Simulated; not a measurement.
# Li3Pb: energies, forces and stress near the listed structure

A set of self-consistent runs on Li3Pb under further strains and shifts, distortions that keep the symmetry, other functionals, to map its energy surface near the listed cell.

Method: DFT PBE, scalar-relativistic, plane waves, PAW.

1 further run of the same task is left out (set aside as unsound or not needed).

## Step 1: The system as given

Symmetry: Fm-3m, No. 225, cubic system. The conventional cell has a = 6.687 Å, b = 6.687 Å, c = 6.687 Å, α = 90.00°, β = 90.00°, γ = 90.00°. Around Li (site symmetry m-3m) lie 8 Li at 2.90 Å. Li (site symmetry -43m) is surrounded by 4 Li at 2.90 Å and 4 Pb at 2.90 Å. Pb (site symmetry m-3m) is surrounded by 8 Li at 2.90 Å.

Structure file:

```cif
data_structure
_symmetry_space_group_name_H-M 'Fm-3m'
_symmetry_Int_Tables_number 225
_cell_length_a 6.6870
_cell_length_b 6.6870
_cell_length_c 6.6870
_cell_angle_alpha 90.000
_cell_angle_beta 90.000
_cell_angle_gamma 90.000
_cell_volume 299.02
loop_
_atom_site_label
_atom_site_type_symbol
_atom_site_symmetry_multiplicity
_atom_site_Wyckoff_symbol
_atom_site_fract_x
_atom_site_fract_y
_atom_site_fract_z
_atom_site_occupancy
Li1 Li 4 b 0.50000 0.00000 0.00000 1
Li2 Li 8 c 0.25000 0.75000 0.75000 1
Pb1 Pb 4 a 0.00000 0.00000 0.00000 1
```

The structure comes from the Crystallography Open Database.

## Step 2: Functional and cell changed: r2SCAN

Against the listed cell: strain xx, yy, zz, yz, xz, xy = -2.6, -2.6, -2.6, +0.0, +0.0, +0.0 %.

input.yaml reads:

```yaml
crystal:
  lattice:
    - [0.0, 3.25743831, 3.25743831]
    - [3.25743831, 0.0, 3.25743831]
    - [3.25743831, 3.25743831, 0.0]
  atoms:
    - { symbol: Li, position: [0.5, 0.5, 0.5] }
    - { symbol: Li, position: [0.25, 0.25, 0.25] }
    - { symbol: Li, position: [0.75, 0.75, 0.75] }
    - { symbol: Pb, position: [0.0, 0.0, 0.0] }
basis:
  ecutwfc: 500
kpoints:
  mp_grid: { grid: [12, 12, 12] }
hamiltonian:
  xc: r2scan
scf:
  occupations: { method: gaussian, width: 0.1 }
output:
  forces: true
  stress: true
  eigenvalues: true
```

On the command line:

```console
$ dft run input.yaml --threads 1 --pin off --max-ram 1331MiB --backend cpu --events-out ev --progress --plain --runs-dir out
```

Output, cut to the lines that bear on the results:

```text
Warning: RAYON_NUM_THREADS=1 ignored (pool sized by the plan → 1); use --threads N
[...]
Pseudopotentials: kind: paw
Pseudopotential: Li, paw, valence charge 3, recommended cutoff 500 eV (meta_gga), Li.paw
Pseudopotential: Pb, paw, valence charge 14, recommended cutoff 500 eV (meta_gga), Pb.paw
Functional definition: r2SCAN
[...]
Crystal: 4 atoms, lattice volume = 69.129 Å³
Basis set: ecut = 500 eV, 1807 PW (Γ), exchange–correlation on 144×144×144 points (64 copies of the dense FFT grid, shifted against one another)
Bands: 16, of which v1, the nominal top of the filled ones, is band 12 counted from 1 (11 counted from 0)
Symmetry: 48 space group operations
Space group: Fm-3m (ITA 225), of the structure as read, at distance tolerance 4.1e-5 Å
k-points: 72 of 1728
[...]
SCF iter   1: F=—  HF=-12537.748147 eV  |F-HF|=—  |Δ(HF+E_count)|=         —  Δρ=5.88e-3  dr2=2.27e-2  dr2_τ=1.21e-2  ethr=1.77e-3  ⟨swp⟩=5.7  Hψ=6159  notcnv=0
[...]
SCF iter   8: F=-12537.772858 eV  HF=-12537.772858 eV  |F-HF|=1.02e-9  |Δ(HF+E_count)|=   5.18e-9  Δρ=1.80e-6  dr2=4.33e-9  dr2_τ=4.02e-11  ethr=4.35e-10  ⟨swp⟩=4.4  Hψ=3465  notcnv=0
[...]
SCF converged after 8 iterations
Free energy (F): -12537.772858 eV
[...]
E sigma→0 (E₀):  -12537.768713 eV
Entropy (-TS):   -0.008289 eV (-2.072 meV/atom)
Fermi energy:    5.968365 eV
[...]
--- Forces (eV/Å), atoms counted from 1 ---
  atom   1  Li     0.00000000    -0.00000000    -0.00000000
  atom   2  Li     0.00000000    -0.00000000    -0.00000000
  atom   3  Li     0.00000000     0.00000000    -0.00000000
  atom   4  Pb    -0.00000000     0.00000000    -0.00000000
[...]
--- Stress (GPa, compression-positive) ---
        2.166499       0.000000       0.000000
        0.000000       2.166499       0.000000
        0.000000       0.000000       2.166499
  P = ⅓ Tr σ = 2.1665 GPa (21.665 kbar)
--- Band table (eV; the first three rows and the last of 72) ---
  k-point 0: bands = ["-42.0130", "-41.4625", "-41.4527", "-10.8695", "-10.8695", "-10.8695", "-10.8186", "-10.8186", "-3.5638", "7.4010", "7.4010", "7.4010", "9.3896", "9.9877", "9.9877", "9.9877"]
[...]
```

It took 16 s on 1 thread of an Arm CPU, shared host; peak memory 0.58 GiB.

## Step 3: Changing settings: mp_grid.grid [8, 8, 8], chi_scale 0.1, lower_state_search standard

input.yaml, as its differences from that of step 2:

```diff
@@ -13,3 +13,3 @@
 kpoints:
-  mp_grid: { grid: [12, 12, 12] }
+  mp_grid: { grid: [8, 8, 8] }
 hamiltonian:
@@ -18,5 +18,7 @@
   occupations: { method: gaussian, width: 0.1 }
+  initial_density: { chi_scale: 0.1 }
+  lower_state_search: standard
 output:
   forces: true
+  eigenvalues: true
   stress: true
-  eigenvalues: true
```

On the command line:

```console
$ dft run input.yaml --threads 1 --pin off --max-ram 1331MiB --backend cpu --events-out ev --progress --plain --runs-dir out
```

Output, cut to the lines that bear on the results:

```text
Warning: RAYON_NUM_THREADS=1 ignored (pool sized by the plan → 1); use --threads N
[...]
Pseudopotentials: kind: paw
Pseudopotential: Li, paw, valence charge 3, recommended cutoff 500 eV (meta_gga), Li.paw
Pseudopotential: Pb, paw, valence charge 14, recommended cutoff 500 eV (meta_gga), Pb.paw
Functional definition: r2SCAN
[...]
Crystal: 4 atoms, lattice volume = 69.129 Å³
Basis set: ecut = 500 eV, 1807 PW (Γ), exchange–correlation on 144×144×144 points (64 copies of the dense FFT grid, shifted against one another)
Bands: 16, of which v1, the nominal top of the filled ones, is band 12 counted from 1 (11 counted from 0)
Symmetry: 48 space group operations
Space group: Fm-3m (ITA 225), of the structure as read, at distance tolerance 4.1e-5 Å
k-points: 29 of 512
[...]
SCF converged after 8 iterations
Free energy (F): -12537.771630 eV
[...]
E sigma→0 (E₀):  -12537.768059 eV
Entropy (-TS):   -0.007142 eV (-1.785 meV/atom)
Fermi energy:    5.996977 eV
[...]
--- Forces (eV/Å), atoms counted from 1 ---
  atom   1  Li     0.00000000    -0.00000000    -0.00000000
  atom   2  Li     0.00000000    -0.00000000     0.00000000
  atom   3  Li     0.00000000    -0.00000000    -0.00000000
  atom   4  Pb    -0.00000000     0.00000000     0.00000000
[...]
--- Stress (GPa, compression-positive) ---
        2.082368      -0.000000       0.000000
       -0.000000       2.082368       0.000000
        0.000000       0.000000       2.082368
  P = ⅓ Tr σ = 2.0824 GPa (20.824 kbar)
--- Band table (eV; the first three rows and the last of 29) ---
  k-point 0: bands = ["-42.0187", "-41.4611", "-41.4512", "-10.8722", "-10.8722", "-10.8722", "-10.8214", "-10.8214", "-3.5642", "7.4001", "7.4001", "7.4001", "9.3905", "9.9879", "9.9879", "9.9879"]
[...]
```

It took 8.2 s on 1 thread of an Arm CPU, shared host; peak memory 0.53 GiB.

```csv
run,ending,energy change,pressure (GPa),gap (eV),force (eV/Å),cycles,time
step 2,converged,0,2.2,0.00,0.00,8,16 s
variant,converged,+0.3 meV/atom,2.1,0.00,0.00,8,8.2 s
```

Changing the k-point mesh, start and search for lower states hardly moves the energy: +0.3 meV/atom. Cost: 8.2 s against 16 s.

## Step 4: A change within the space group

What differs from the listed cell: strain xx, yy, zz, yz, xz, xy = +2.3, +2.3, +2.3, +0.0, +0.0, +0.0 %.

input.yaml, as its differences from that of step 2:

```diff
@@ -2,5 +2,5 @@
   lattice:
-    - [0.0, 3.25743831, 3.25743831]
-    - [3.25743831, 0.0, 3.25743831]
-    - [3.25743831, 3.25743831, 0.0]
+    - [0.0, 3.41953119, 3.41953119]
+    - [3.41953119, 0.0, 3.41953119]
+    - [3.41953119, 3.41953119, 0.0]
   atoms:
@@ -11,3 +11,3 @@
 basis:
-  ecutwfc: 500
+  ecutwfc: 420
 kpoints:
@@ -15,3 +15,3 @@
 hamiltonian:
-  xc: r2scan
+  xc: pbe
 scf:
```

On the command line:

```console
$ dft run input.yaml --threads 1 --pin off --max-ram 1331MiB --backend cpu --events-out ev --progress --plain --runs-dir out
```

Output, cut to the lines that bear on the results:

```text
Warning: RAYON_NUM_THREADS=1 ignored (pool sized by the plan → 1); use --threads N
[...]
Pseudopotentials: kind: paw
Pseudopotential: Li, paw, valence charge 3, recommended cutoff 420 eV (normal), Li.paw
Pseudopotential: Pb, paw, valence charge 14, recommended cutoff 420 eV (normal), Pb.paw
Functional definition: PBE
[...]
Crystal: 4 atoms, lattice volume = 79.970 Å³
Basis set: ecut = 420 eV, 1471 PW (Γ), exchange–correlation on 72×72×72 points (8 copies of the dense FFT grid, shifted against one another)
Bands: 16, of which v1, the nominal top of the filled ones, is band 12 counted from 1 (11 counted from 0)
Symmetry: 48 space group operations
Space group: Fm-3m (ITA 225), of the structure as read, at distance tolerance 4.3e-5 Å
k-points: 72 of 1728
[...]
SCF iter   1: F=—  HF=-12521.767962 eV  |F-HF|=—  |Δ(HF+E_count)|=         —  Δρ=1.03e-3  dr2=6.31e-4  ethr=1.77e-3  ⟨swp⟩=5.9  Hψ=5726  notcnv=0
[...]
SCF iter   6: F=-12521.766818 eV  HF=-12521.766818 eV  |F-HF|=1.26e-8  |Δ(HF+E_count)|=   1.55e-8  Δρ=4.20e-6  dr2=2.80e-8  ethr=4.35e-10  ⟨swp⟩=6.6  Hψ=5123  notcnv=0
[...]
SCF converged after 6 iterations
Free energy (F): -12521.766818 eV
[...]
E sigma→0 (E₀):  -12521.762295 eV
Entropy (-TS):   -0.009045 eV (-2.261 meV/atom)
Fermi energy:    4.868215 eV
[...]
--- Forces (eV/Å), atoms counted from 1 ---
  atom   1  Li     0.00000000    -0.00000000    -0.00000000
  atom   2  Li    -0.00000000    -0.00000000    -0.00000000
  atom   3  Li    -0.00000000     0.00000000     0.00000000
  atom   4  Pb    -0.00000000     0.00000000    -0.00000000
[...]
--- Stress (GPa, compression-positive) ---
       -1.385028       0.000000       0.000000
        0.000000      -1.385028      -0.000000
        0.000000      -0.000000      -1.385028
  P = ⅓ Tr σ = -1.3850 GPa (-13.850 kbar)
--- Band table (eV; the first three rows and the last of 72) ---
  k-point 0: bands = ["-41.7354", "-41.2516", "-41.2468", "-11.3724", "-11.3724", "-11.3724", "-11.3399", "-11.3399", "-3.7763", "6.0777", "6.0777", "6.0777", "6.7530", "8.2552", "8.2552", "8.2552"]
[...]
```

Wall time 6.3 s (1 thread of an Arm CPU, shared host); peak memory 0.38 GiB.

## Step 5: A change within a subgroup

The change: strain xx, yy, zz, yz, xz, xy = +0.7, +0.7, +0.7, -2.0, +2.0, -2.0 %; atoms moved by 0.10 Å root mean square, at most 0.13 Å.

input.yaml reads:

```yaml
crystal:
  lattice:
    - [0.0, 3.29889771, 3.29889771]
    - [3.43263771, -0.13374, 3.43263771]
    - [3.29889771, 3.29889771, 0.0]
  atoms:
    - { symbol: Li, position: [0.5048981281, 0.4853056157, 0.5048981281] }
    - { symbol: Li, position: [0.2388056622, 0.2835830133, 0.2388056622] }
    - { symbol: Li, position: [0.7451152861, 0.7646541417, 0.7451152861] }
    - { symbol: Pb, position: [0.0111809236, -0.0335427707, 0.0111809236] }
basis:
  ecutwfc: 420
kpoints:
  mp_grid: { grid: [9, 10, 9] }
hamiltonian:
  xc: pbe
scf:
  occupations: { method: gaussian, width: 0.1 }
output:
  forces: true
  stress: true
  eigenvalues: true
```

On the command line:

```console
$ dft run input.yaml --threads 1 --pin off --max-ram 1331MiB --backend cpu --events-out ev --progress --plain --runs-dir out
```

Output, cut to the lines that bear on the results:

```text
Warning: crystal.symmetry: narrowed to the stabiliser of the k-point mesh — unitary ops 6 → 2; excluded 4 operations that carry a point of the 9×10×9 mesh (shift [0, 0, 0]) off the mesh (the run samples exactly the mesh kpoints.mp_grid names, as under crystal.symmetry.detect: false, and [...]
Warning: RAYON_NUM_THREADS=1 ignored (pool sized by the plan → 1); use --threads N
[...]
Pseudopotentials: kind: paw
Pseudopotential: Li, paw, valence charge 3, recommended cutoff 420 eV (normal), Li.paw
Pseudopotential: Pb, paw, valence charge 14, recommended cutoff 420 eV (normal), Pb.paw
Functional definition: PBE
[...]
Crystal: 4 atoms, lattice volume = 76.168 Å³
Basis set: ecut = 420 eV, 1489 PW (Γ), exchange–correlation on 64×72×64 points (8 copies of the dense FFT grid, shifted against one another)
Bands: 16, of which v1, the nominal top of the filled ones, is band 12 counted from 1 (11 counted from 0)
Symmetry: 2 space group operations
k-points: 230 of 810 (time reversal used)
[...]
SCF iter   1: F=—  HF=-12521.680333 eV  |F-HF|=—  |Δ(HF+E_count)|=         —  Δρ=1.27e-3  dr2=1.89e-3  ethr=1.77e-3  ⟨swp⟩=5.9  Hψ=18756  notcnv=0
[...]
SCF iter   6: F=-12521.678501 eV  HF=-12521.678501 eV  |F-HF|=2.57e-8  |Δ(HF+E_count)|=   1.11e-7  Δρ=5.65e-6  dr2=4.97e-8  ethr=4.35e-10  ⟨swp⟩=4.0  Hψ=15530  notcnv=0
[...]
SCF converged after 6 iterations
Free energy (F): -12521.678501 eV
[...]
E sigma→0 (E₀):  -12521.675674 eV
Entropy (-TS):   -0.005653 eV (-1.413 meV/atom)
Fermi energy:    5.250626 eV
[...]
--- Forces (eV/Å), atoms counted from 1 ---
  atom   1  Li     0.07004526    -0.06974317     0.07004526
  atom   2  Li    -0.27191491     0.27674018    -0.27191491
  atom   3  Li    -0.15431937     0.14965433    -0.15431937
  atom   4  Pb     0.35623133    -0.35669240     0.35623133
[...]
--- Stress (GPa, compression-positive) ---
       -0.006217       0.847363      -0.900594
        0.847363      -0.035594       0.847363
       -0.900594       0.847363      -0.006217
  P = ⅓ Tr σ = -0.0160 GPa (-0.160 kbar)
--- Band table (eV; the first three rows and the last of 230) ---
  k-point 0: bands = ["-41.2976", "-40.8269", "-40.7922", "-11.0301", "-11.0289", "-11.0186", "-10.9881", "-10.9873", "-3.5360", "6.0362", "6.6450", "6.6469", "7.2762", "8.7271", "8.9404", "8.9405"]
[...]
```

It took 33 s on 1 thread of an Arm CPU, shared host; peak memory 0.56 GiB.

[end of part 1 of 2]
